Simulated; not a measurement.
# H₂ on a Ti(001) slab cut from the P6_3/mmc phase: a line through a two-coordinate scan, part 2 of 4

How does the energy of H₂ on a Ti(001) slab cut from the P6_3/mmc phase (16 atoms of substrate and one adsorbate in a 2 × 2 cell) vary with height of the H2 axis above the plane of Ti13, at distance H17-H18 = 0.750 Å?

DFT PBE, scalar-relativistic, plane waves, PAW.

**5. Point (0.750 Å, 1.09 Å)**

Contents of input.yaml:

```yaml
crystal:
  lattice:
    - [5.8769161223, 0.0, 0.0]
    - [-2.9384580611, 5.0895586578, 0.0]
    - [0.0, 0.0, 24.904613375]
  atoms:
    - { symbol: Ti, position: [0.3333333333, 0.1666666667, 0.1606128126] }
    - { symbol: Ti, position: [0.3333333333, 0.6666666667, 0.1606128126] }
    - { symbol: Ti, position: [0.8333333333, 0.1666666667, 0.1606128126] }
    - { symbol: Ti, position: [0.8333333333, 0.6666666667, 0.1606128126] }
    - { symbol: Ti, position: [0.1666666667, 0.3333333333, 0.2539817387] }
    - { symbol: Ti, position: [0.1666666667, 0.8333333333, 0.2539817387] }
    - { symbol: Ti, position: [0.6666666667, 0.3333333333, 0.2539817387] }
    - { symbol: Ti, position: [0.6666666667, 0.8333333333, 0.2539817387] }
    - { symbol: Ti, position: [0.3333333333, 0.1666666667, 0.3510181661] }
    - { symbol: Ti, position: [0.3333333333, 0.6666666667, 0.3510181661] }
    - { symbol: Ti, position: [0.8333333333, 0.1666666667, 0.3510181661] }
    - { symbol: Ti, position: [0.8333333333, 0.6666666667, 0.3510181661] }
    - { symbol: Ti, position: [0.1666666667, 0.3333333333, 0.437855156] }
    - { symbol: Ti, position: [0.1666666667, 0.8333333333, 0.437855156] }
    - { symbol: Ti, position: [0.6666666667, 0.3333333333, 0.437855156] }
    - { symbol: Ti, position: [0.6666666667, 0.8333333333, 0.437855156] }
    - { symbol: H, position: [-0.063808976, 0.0, 0.4816221474] }
    - { symbol: H, position: [0.063808976, 0.0, 0.4816221474] }
basis:
  ecutwfc: 420
kpoints:
  mp_grid: { grid: [6, 6, 1] }
hamiltonian:
  xc: pbe
scf:
  occupations: { method: gaussian, width: 0.1 }
output:
  forces: true
  eigenvalues: true
efield:
  axis: 3
  dipole_correction: true
  ramp_width: 0.04
```

Started as:

```bash
$ dft run input.yaml --threads 4 --pin off --max-ram 12288MiB --backend cpu --events-out ev --progress --plain --runs-dir out
```

Log:

```text
Warning: RAYON_NUM_THREADS=4 ignored (pool sized by the plan → 4); use --threads N
Engine: dft, aarch64-unknown-linux-gnu
Pseudopotentials: kind: paw
Pseudopotential: Ti, paw, valence charge 12, recommended cutoff 420 eV (normal), Ti.paw
Pseudopotential: H, paw, valence charge 1, recommended cutoff 420 eV (normal), H.paw
Functional definition: PBE
  parameter kappa = 0.804
  parameter beta = 0.06672455060314922
  exchange = pbe_x(kappa = kappa, mu = beta*pi^2/3)
  correlation = pbe_c(beta = beta)
Crystal: 18 atoms, lattice volume = 744.920 Å³
Basis set: ecut = 420 eV, 14519 PW (Γ), exchange–correlation on 80×80×360 points (8 copies of the dense FFT grid, shifted against one another)
Bands: 117, of which v1, the nominal top of the filled ones, is band 97 counted from 1 (96 counted from 0)
Symmetry: 2 space group operations
Space group: Cm (ITA 8), of the structure as read, at distance tolerance 9.1e-5 Å
k-points: 13 of 36 (time reversal used)
Non-local potential: Ti, projectors of the file, l = 0: 3, l = 1: 2, l = 2: 3, l = 3: 1
Non-local potential: H, projectors of the file, l = 0: 2, l = 1: 1
PAW form: soft (Blöchl's): semilocal exchange-correlation on the pseudo side does not see the compensation charge
PAW one-centre angular grid: Ti, 590 points (default); XC on 64 Gauss nodes
PAW one-centre angular grid: H, 110 points (default); XC on 64 Gauss nodes
Initial density: superposition of atomic densities (neutral atoms: chi_scale 0, normalization atom), corrected by the library's trained network
Initial wavefunctions: pseudopotential atomic-orbital guess
Functional: x = pbe(κ = 0.804, μ = 0.2195149727645171), c = pbe(β = 0.06672455060314922)
SCF iter   1: F=—  HF=-40018.502990 eV  |F-HF|=—  |Δ(HF+E_count)|=         —  Δρ=1.02e-2  dr2=9.51e0  ethr=1.77e-3  p=0.059 e·Å  D=1.44e-2 V/Å  ΔV_dip=-0.36 eV  dr2_dipole=4.19e0  V_vac-E_F(+/−)=3.77/4.13 eV  ⟨swp⟩=9.4  Hψ=7114  notcnv=0
efield: sawtooth ramp at fractional position 0.8011 (placed from the atoms, in the widest stretch of the axis that holds none; the zero of the levels goes with the place), width 0.0400; the density the first Hamiltonian is built on has a dipole p = 0.059 e·Å; the dipole correction subtracts the counter field D = 1.44e-2 V/Å, which shifts the + side's vacuum level by -0.36 eV against the − side's; the planar-averaged density in the ramp window peaks in size at 5.4e-5 e/Å³
preconditioner: auto → LDOS  [metal: Δε(μ)=0.007 eV  Ē_g=2.386 eV  σ=0.100 eV  W_gap=0.04  n_scr=124 (ndim 8)  ℏωp=11.1 eV  f_vac=0.552  D(μ)=28.97/eV (n_scr^D=254)  β→1.0]
SCF iter   2: F=—  HF=-40018.367886 eV  |F-HF|=—  |Δ(HF+E_count)|=   1.35e-1  Δρ=4.27e-3  dr2=2.48e-1  ethr=1.77e-3  p=0.029 e·Å  D=7.14e-3 V/Å  ΔV_dip=-0.18 eV  dr2_dipole=1.71e-2  V_vac-E_F(+/−)=4.23/4.41 eV  ⟨swp⟩=2.0  Hψ=1963  notcnv=0  defer=36
SCF iter   3: F=—  HF=-40018.370219 eV  |F-HF|=—  |Δ(HF+E_count)|=   2.33e-3  Δρ=2.13e-3  dr2=9.86e-2  ethr=1.28e-4  p=0.038 e·Å  D=9.24e-3 V/Å  ΔV_dip=-0.23 eV  dr2_dipole=1.52e-2  V_vac-E_F(+/−)=4.19/4.42 eV  ⟨swp⟩=2.3  Hψ=2183  notcnv=0  defer=39
SCF iter   4: F=—  HF=-40018.366972 eV  |F-HF|=—  |Δ(HF+E_count)|=   3.25e-3  Δρ=4.07e-4  dr2=7.59e-3  ethr=5.08e-5  p=0.039 e·Å  D=9.43e-3 V/Å  ΔV_dip=-0.23 eV  dr2_dipole=2.54e-3  V_vac-E_F(+/−)=4.21/4.45 eV  ⟨swp⟩=2.0  Hψ=1720  notcnv=0  defer=39
SCF iter   5: F=—  HF=-40018.367375 eV  |F-HF|=—  |Δ(HF+E_count)|=   4.03e-4  Δρ=1.98e-4  dr2=5.58e-4  ethr=3.91e-6  p=0.040 e·Å  D=9.82e-3 V/Å  ΔV_dip=-0.24 eV  dr2_dipole=2.86e-5  V_vac-E_F(+/−)=4.22/4.47 eV  ⟨swp⟩=2.2  Hψ=1904  notcnv=0  defer=39
SCF iter   6: F=—  HF=-40018.367498 eV  |F-HF|=—  |Δ(HF+E_count)|=   1.23e-4  Δρ=8.12e-5  dr2=8.16e-5  ethr=2.88e-7  p=0.042 e·Å  D=1.01e-2 V/Å  ΔV_dip=-0.25 eV  dr2_dipole=2.40e-6  V_vac-E_F(+/−)=4.23/4.48 eV  ⟨swp⟩=2.3  Hψ=1973  notcnv=0  defer=39
SCF iter   7: F=—  HF=-40018.367505 eV  |F-HF|=—  |Δ(HF+E_count)|=   6.70e-6  Δρ=3.18e-5  dr2=1.26e-5  ethr=4.21e-8  p=0.042 e·Å  D=1.02e-2 V/Å  ΔV_dip=-0.25 eV  dr2_dipole=1.19e-7  V_vac-E_F(+/−)=4.23/4.48 eV  ⟨swp⟩=2.2  Hψ=1951  notcnv=0  defer=30
SCF iter   8: F=—  HF=-40018.367511 eV  |F-HF|=—  |Δ(HF+E_count)|=   6.14e-6  Δρ=1.38e-5  dr2=2.39e-6  ethr=6.48e-9  p=0.042 e·Å  D=1.03e-2 V/Å  ΔV_dip=-0.26 eV  dr2_dipole=7.52e-8  V_vac-E_F(+/−)=4.23/4.48 eV  ⟨swp⟩=2.2  Hψ=1915  notcnv=0  defer=30
SCF iter   9: F=—  HF=-40018.367512 eV  |F-HF|=—  |Δ(HF+E_count)|=   9.76e-7  Δρ=4.84e-6  dr2=2.68e-7  ethr=1.23e-9  p=0.042 e·Å  D=1.03e-2 V/Å  ΔV_dip=-0.26 eV  dr2_dipole=5.89e-9  V_vac-E_F(+/−)=4.23/4.48 eV  ⟨swp⟩=2.2  Hψ=1925  notcnv=0  defer=30
SCF iter  10: F=-40018.367512 eV  HF=-40018.367512 eV  |F-HF|=2.69e-8  |Δ(HF+E_count)|=   1.89e-7  Δρ=2.10e-6  dr2=4.15e-8  ethr=5.15e-11  p=0.042 e·Å  D=1.03e-2 V/Å  ΔV_dip=-0.26 eV  dr2_dipole=1.25e-9  V_vac-E_F(+/−)=4.23/4.48 eV  ⟨swp⟩=16.7  Hψ=6166  notcnv=0
SCF 1 converged in 10 iterations: F = -40018.367512 eV  dr2 = 4.15e-8
SCF converged after 10 iterations
Free energy (F): -40018.367512 eV
Harris-Foulkes:  -40018.367512 eV  (|F-HF|=2.69e-8)
Internal energy: -40018.197254 eV  (E = F + TS)
E sigma→0 (E₀):  -40018.282383 eV
Entropy (-TS):   -0.170257 eV (-9.459 meV/atom)
Fermi energy:    2.438526 eV
Dipole field:    D = 0.010278 V/Å  (p = 0.042313 e·Å, saw-weighted, corrected)
Work function:   Φ+ = 4.2277 eV   Φ− = 4.4837 eV
Levels:          The Fermi level and band energies are counted from a zero that moves with the ramp; work functions are not
--- Per-component energies (eV) ---
  E_band       = -4627.568929
  E_kinetic    = 4380.124184
  E_local      = -202280.599026  (includes V_loc(G=0)·N_el)
  E_nonlocal   = 139.822440
  E_hartree    = 98917.682897
  E_xc         = -1569.816218
  E_vxc        = -1963.825671  (∫ρ·V_xc dr)
  E_paw        = -16764.883341  (= ΣΔE_a)
  E_vpaw       = -2739.370445  (= ΣTr[D̂ρ^β])
  E_aug_tail   = -0.000798  (compensation charges beyond the density's cutoff)
  E_efield     = 0.000217  (sawtooth field / dipole correction)
  E_vefield    = 0.913533  (∫n·V_field dr)
  E_ewald      = 77159.472390
  E_smearing   = -0.170257  (= −TS)
  E_closure    = -0.000000  (closes the sum)
  Σ components = -40018.367512   (vs F -40018.367512, Δ=0.00e0)
--- Forces (eV/Å), atoms counted from 1 ---
  atom   1  Ti    -0.00338315    -0.00714518     0.60191581
  atom   2  Ti     0.00000000     0.00702106     0.60223761
  atom   3  Ti     0.00338315    -0.00714518     0.60191581
  atom   4  Ti     0.00000000     0.01541775     0.59767437
  atom   5  Ti    -0.00000000    -0.00449598    -0.62513549
  atom   6  Ti     0.00855000     0.00174369    -0.60893988
  atom   7  Ti    -0.00000000    -0.00808879    -0.59696001
  atom   8  Ti    -0.00855000     0.00174369    -0.60893988
  atom   9  Ti     0.01054413     0.01899749    -0.06002439
  atom  10  Ti    -0.00000000    -0.05899650    -0.33297751
  atom  11  Ti    -0.01054413     0.01899749    -0.06002439
  atom  12  Ti     0.00000000     0.03584713    -0.00092746
  atom  13  Ti    -0.00000000    -0.14634937     0.39880742
  atom  14  Ti     1.35893781    -0.85554316    -0.98753924
  atom  15  Ti    -0.00000000    -0.18871573     0.23193636
  atom  16  Ti    -1.35893781    -0.85554316    -0.98753924
  atom  17  H     -3.14264070     1.01611931     0.91728965
  atom  18  H      3.14264070     1.01611931     0.91728965
  max |Σ_I F_I| component: 5.92e-5 eV/Å
--- Band table (eV; the first three rows and the last of 13) ---
  k-point 0: bands = ["-54.5025", "-54.4284", "-54.4269", "-54.4231", "-54.3671", "-54.3050", "-54.2982", "-54.2367", "-54.2360", "-54.2312", "-54.2247", "-54.1898", "-54.1835", "-54.1569", "-54.1485", "-54.1435", "-30.9624", "-30.9500", "-30.9479", "-30.9464", "-30.8934", "-30.8878", "-30.8801", "-30.8793", "-30.8610", "-30.8494", "-30.8394", "-30.8308", "-30.7957", "-30.7938", "-30.6729", "-30.6674", "-30.6667", "-30.5772", "-30.5772", "-30.5767", "-30.5718", "-30.5677", "-30.5390", "-30.5364", "-30.4793", "-30.4643", "-30.4640", "-30.4539", "-30.4500", "-30.4374", "-30.4302", "-30.4177", "-30.3925", "-30.3884", "-30.3737", "-30.3604", "-30.3484", "-30.3445", "-30.3109", "-30.2993", "-30.2887", "-30.2885", "-30.2876", "-30.2769", "-30.2755", "-30.2558", "-30.1994", "-30.1957", "-7.8630", "-3.2567", "-2.1890", "-0.9458", "-0.2933", "-0.0691", "-0.0650", "-0.0506", "0.0502", "0.0982", "0.1582", "0.2668", "0.3040", "0.3200", "0.4269", "0.4510", "0.5491", "1.0321", "1.0339", "1.1753", "1.3241", "1.3405", "1.4161", "1.6401", "1.6938", "1.7060", "2.2202", "2.3533", "2.4387", "2.5088", "2.6751", "2.7533", "2.8518", "2.9041", "2.9266", "3.0231", "3.0891", "3.1196", "3.1202", "3.1478", "3.1547", "3.1549", "3.2305", "3.2565", "3.3087", "3.4283", "3.4811", "3.4971", "3.5066", "3.5126", "3.5809", "3.5855", "3.6274"]
  k-point 1: bands = ["-54.4975", "-54.4315", "-54.4284", "-54.4236", "-54.3631", "-54.3022", "-54.2965", "-54.2407", "-54.2360", "-54.2335", "-54.2260", "-54.1899", "-54.1837", "-54.1572", "-54.1484", "-54.1442", "-30.9515", "-30.9329", "-30.9296", "-30.9205", "-30.8831", "-30.8769", "-30.8702", "-30.8661", "-30.8464", "-30.8307", "-30.8243", "-30.8186", "-30.7843", "-30.7839", "-30.6674", "-30.6608", "-30.6567", "-30.6008", "-30.5996", "-30.5716", "-30.5694", "-30.5634", "-30.5462", "-30.5353", "-30.5082", "-30.4885", "-30.4716", "-30.4611", "-30.4436", "-30.4411", "-30.4326", "-30.4135", "-30.4095", "-30.3984", "-30.3802", "-30.3634", "-30.3414", "-30.3324", "-30.3254", "-30.3184", "-30.3163", "-30.3038", "-30.2929", "-30.2764", "-30.2676", "-30.2631", "-30.2234", "-30.2042", "-7.8477", "-3.0724", "-2.0202", "-0.7887", "-0.2453", "-0.1402", "-0.0014", "0.0078", "0.0361", "0.1405", "0.2244", "0.3016", "0.3420", "0.3961", "0.5927", "0.6124", "0.6821", "1.0997", "1.1014", "1.2114", "1.3979", "1.4112", "1.4877", "1.6527", "1.6859", "1.7291", "2.1558", "2.3346", "2.4141", "2.5000", "2.6018", "2.6570", "2.6711", "2.7593", "2.8027", "2.8365", "2.9441", "2.9939", "3.0728", "3.1487", "3.1710", "3.2017", "3.2469", "3.2742", "3.2774", "3.2984", "3.3550", "3.3551", "3.4076", "3.4510", "3.4551", "3.5222", "3.5604"]
  k-point 2: bands = ["-54.4836", "-54.4453", "-54.4284", "-54.4238", "-54.3542", "-54.2994", "-54.2872", "-54.2532", "-54.2396", "-54.2361", "-54.2273", "-54.1901", "-54.1821", "-54.1589", "-54.1483", "-54.1457", "-30.9225", "-30.8929", "-30.8893", "-30.8734", "-30.8624", "-30.8523", "-30.8482", "-30.8301", "-30.8192", "-30.8001", "-30.7922", "-30.7819", "-30.7574", "-30.7314", "-30.6722", "-30.6654", "-30.6277", "-30.6241", "-30.6160", "-30.6107", "-30.5804", "-30.5491", "-30.5489", "-30.5445", "-30.5371", "-30.5313", "-30.4928", "-30.4916", "-30.4644", "-30.4494", "-30.4326", "-30.4231", "-30.4189", "-30.4157", "-30.4010", "-30.3904", "-30.3640", "-30.3441", "-30.3432", "-30.3280", "-30.3270", "-30.3105", "-30.3073", "-30.2997", "-30.2930", "-30.2612", "-30.2584", "-30.2175", "-7.8170", "-2.5455", "-1.5497", "-0.8962", "-0.3961", "-0.2546", "0.1736", "0.1797", "0.2614", "0.3655", "0.3821", "0.4416", "0.5886", "0.6169", "0.8232", "0.9451", "1.0037", "1.2685", "1.2886", "1.3458", "1.5271", "1.5812", "1.6253", "1.6668", "1.7000", "1.7660", "1.9000", "2.1290", "2.1870", "2.2780", "2.3603", "2.4047", "2.4446", "2.4866", "2.5942", "2.6241", "2.6540", "2.7006", "2.8157", "2.8542", "2.8887", "2.9111", "3.0589", "3.1189", "3.1436", "3.1726", "3.1742", "3.2013", "3.3003", "3.3157", "3.3492", "3.4225", "3.5333"]
  k-point 12: bands = ["-54.4716", "-54.4527", "-54.4381", "-54.4190", "-54.3402", "-54.3183", "-54.2760", "-54.2588", "-54.2443", "-54.2241", "-54.2186", "-54.2121", "-54.1687", "-54.1658", "-54.1527", "-54.1424", "-30.8987", "-30.8709", "-30.8662", "-30.8633", "-30.8488", "-30.8381", "-30.8313", "-30.8199", "-30.7912", "-30.7799", "-30.7707", "-30.7515", "-30.7269", "-30.7212", "-30.6815", "-30.6735", "-30.6539", "-30.6426", "-30.5996", "-30.5901", "-30.5821", "-30.5768", "-30.5492", "-30.5401", "-30.5376", "-30.5232", "-30.5180", "-30.5109", "-30.4835", "-30.4763", "-30.4552", "-30.4501", "-30.4329", "-30.4196", "-30.3954", "-30.3898", "-30.3738", "-30.3686", "-30.3656", "-30.3401", "-30.3312", "-30.3185", "-30.3034", "-30.3003", "-30.2858", "-30.2712", "-30.2544", "-30.2347", "-7.8003", "-2.0598", "-1.2283", "-1.1265", "-0.4888", "-0.4626", "-0.0407", "0.0860", "0.4177", "0.6085", "0.6721", "0.7080", "0.7902", "0.9237", "0.9594", "1.1571", "1.2005", "1.3339", "1.4291", "1.4590", "1.5416", "1.6247", "1.6605", "1.6846", "1.7171", "1.7729", "1.7988", "1.8945", "2.0280", "2.0584", "2.0888", "2.2371", "2.2557", "2.3434", "2.3788", "2.4273", "2.4599", "2.6151", "2.6477", "2.7429", "2.7630", "2.8183", "2.8537", "2.8790", "3.0027", "3.0448", "3.1613", "3.2127", "3.2738", "3.3491", "3.4494", "3.5580", "3.5799"]
```

It took 50 s on 4 threads of Arm Neoverse N1, shared host; peak memory 2.1 GiB.

Read from this run: work function 4.23 eV (top face), 4.48 eV (bottom face); dipole along +c 0.042 e·Å per cell.

(Part 2 of 4 ends here.)
